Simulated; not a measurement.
Wanted: the native input for a run.

```
Task                : relaxation of cell and atoms
Functional          : PBEsol
Potentials or basis : all-electron LAPW, scalar-relativistic
Basis error allowed : 0.001 eV/atom
k mesh              : 11 × 11 × 11
Occupations         : fermi-dirac, width 0.05 eV
Spin                : no spin polarisation
```

The system is MoPd.

```
Pd Mo
1.0
     1.38767    0.80117    4.64477
    -1.38767    0.80117    4.64477
     0.00000   -1.60234    4.64477
Pd Mo
1 1
Direct
  0.50000 0.50000 0.50000
  0.00000 0.00000 0.00000
```

The cell comes from a database or a generator and needn't be the stable form of this composition.

These files were run (other wordings do the same):

input.yaml

```yaml
crystal:
  lattice:
    - [1.3876679665, 0.801170474, 4.6447711807]
    - [-1.3876679665, 0.801170474, 4.6447711807]
    - [0.0, -1.602340948, 4.6447711807]
  atoms:
    - { symbol: Pd, position: [0.5, 0.5, 0.5] }
    - { symbol: Mo, position: [0.0, 0.0, 0.0] }
kpoints:
  mp_grid: { grid: [11, 11, 11] }
scf:
  occupations: { method: fermi_dirac, width: 0.05 }
hamiltonian:
  xc: pbesol
  pseudopotentials: { kind: all_electron, lapw: { basis_error: 0.001 } }
output:
  forces: true
  stress: true
relax:
  f_tol: 0.01
  max_steps: 60
  cell: {}
```

Potentials or basis: all-electron LAPW, scalar-relativistic.

Launch:

```console
$ dft run input.yaml --threads 1 --pin off --max-ram 3072MiB --backend cpu --events-out ev --progress --plain --runs-dir out
```

It gave:

- Relaxed volume: 14.82 Å³/atom
- Relaxed cell: a = 4.834 Å, b = 4.834 Å, c = 4.834 Å, α = 32.89°, β = 32.89°, γ = 32.89°
- Space group after relaxing (to 0.05 Å): R-3m (No. 166)
- Energy gained by relaxing: 21.8 meV/atom
- Ionic steps: 5
- Pressure after relaxing: 0.0 GPa

Wall time 3 min on 1 thread of AMD EPYC 7R13 Processor (Zen 3), on a shared host, peak memory 0.71 GiB.
